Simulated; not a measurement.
# Ta₂N: an internal coordinate against the cell

Aim: map the energy of Ta2N (P-31m, No. 162; 9 atoms in the cell) over two coordinates, and find its wells, ridges and stiffness.

Method: DFT PBE, scalar-relativistic, plane waves, PAW.

40 further runs of the same task are left out: 1 that didn't finish, 39 set aside as unsound or not needed.

### Step 1. The structure to begin with

Symmetry: P-31m, No. 162, trigonal system. The conventional cell has a = 5.297 Å, b = 5.297 Å, c = 4.939 Å, α = 90.00°, β = 90.00°, γ = 120.00°. Ta (site symmetry m) is surrounded by 3 N at 2.15 to 2.16 Å. N (site symmetry 32) has 6 Ta at 2.16 Å as nearest neighbours. N (site symmetry -3m) has 6 Ta at 2.15 Å as nearest neighbours.

Coordinates:

```cif
data_structure
_symmetry_space_group_name_H-M 'P-31m'
_symmetry_Int_Tables_number 162
_cell_length_a 5.2966
_cell_length_b 5.2966
_cell_length_c 4.9392
_cell_angle_alpha 90.000
_cell_angle_beta 90.000
_cell_angle_gamma 120.000
_cell_volume 120.00
loop_
_atom_site_label
_atom_site_type_symbol
_atom_site_symmetry_multiplicity
_atom_site_Wyckoff_symbol
_atom_site_fract_x
_atom_site_fract_y
_atom_site_fract_z
_atom_site_occupancy
Ta1 Ta 6 k 0.66636 0.66636 0.75362 1
N1 N 2 d 0.66667 0.33333 0.50000 1
N2 N 1 a 0.00000 0.00000 0.00000 1
```

The structure comes from the Materials Project (structure only).

### Step 2. Probe: one point at the start

The input, input.yaml:

```yaml
crystal:
  lattice:
    - [5.2965720514, 0.0, 0.0]
    - [-2.6482860257, 4.5869659495, 0.0]
    - [0.0, 0.0, 4.9391825701]
  atoms:
    - { symbol: Ta, position: [0.66636167, 0.66636167, 0.75361826] }
    - { symbol: Ta, position: [0.0, 0.33363833, 0.75361826] }
    - { symbol: Ta, position: [0.33363833, 0.0, 0.75361826] }
    - { symbol: Ta, position: [0.33363833, 0.33363833, 0.24638174] }
    - { symbol: Ta, position: [0.0, 0.66636167, 0.24638174] }
    - { symbol: Ta, position: [0.66636167, 0.0, 0.24638174] }
    - { symbol: "N", position: [0.66666667, 0.33333333, 0.5] }
    - { symbol: "N", position: [0.33333333, 0.66666667, 0.5] }
    - { symbol: "N", position: [0.0, 0.0, 0.0] }
basis:
  ecutwfc: 520.0
kpoints:
  mp_grid: { grid: [6, 6, 4] }
hamiltonian:
  xc: pbe
  pseudopotentials: { kind: paw, paw: { folder: soft_1 } }
scf:
  occupations: { method: gaussian, width: 0.1 }
output:
  forces: true
  stress: true
  eigenvalues: true
```

Started as:

```console
> dft run input.yaml --threads 4 --pin off --max-ram 8192MiB --backend cpu --events-out ev --progress --plain --runs-dir out
```

The program printed (excerpt; [...] marks lines left out):

```text
Warning: RAYON_NUM_THREADS=4 ignored (pool sized by the plan → 4); use --threads N
[...]
Pseudopotentials: kind: paw
Pseudopotential: Ta, paw, valence charge 13, recommended cutoff 420 eV (normal), <dir>
Pseudopotential: N, paw, valence charge 5, recommended cutoff 420 eV (normal), <dir>
Functional definition: PBE
[...]
Crystal: 9 atoms, lattice volume = 119.998 Å³
Basis set: ecut = 520 eV, 3199 PW (Γ), exchange–correlation on 80×80×80 points (8 copies of the dense FFT grid, shifted against one another)
Bands: 56, of which v1, the nominal top of the filled ones, is band 47 counted from 1 (46 counted from 0)
Symmetry: 12 space group operations
Space group: P-31m (ITA 162), of the structure as read, at distance tolerance 4.9e-5 Å
[...]
Entropy (-TS):   -0.011382 eV (-1.265 meV/atom)
Fermi energy:    19.709728 eV
[...]
--- Forces (eV/Å), atoms counted from 1 ---
  atom   1  Ta     0.02028569     0.03513584    -0.02653796
  atom   2  Ta     0.02028569    -0.03513584    -0.02653796
  atom   3  Ta    -0.04057137    -0.00000000    -0.02653796
  atom   4  Ta    -0.02028569    -0.03513584     0.02653796
  atom   5  Ta    -0.02028569     0.03513584     0.02653796
  atom   6  Ta     0.04057137     0.00000000     0.02653796
  atom   7  N      0.00000000     0.00000000    -0.00000000
  atom   8  N      0.00000000    -0.00000000     0.00000000
[...]
--- Stress (GPa, compression-positive) ---
        2.889950      -0.000000      -0.000000
       -0.000000       2.889950       0.000000
       -0.000000       0.000000       2.541337
  P = ⅓ Tr σ = 2.7737 GPa (27.737 kbar)
--- Band table (eV; the first three rows and the last of 24) ---
[...]
```

Run time: 2.6 s. Hardware: 4 threads of AMD EPYC 7B13 (Zen 3), shared host; peak memory 0.66 GiB.

Read-out: pressure 2.8 GPa, largest force 0.05 eV/Å, gap on this mesh none (metal). The gap decides the next run's mesh: 9×9×8 points.

[end of part 1 of 4]
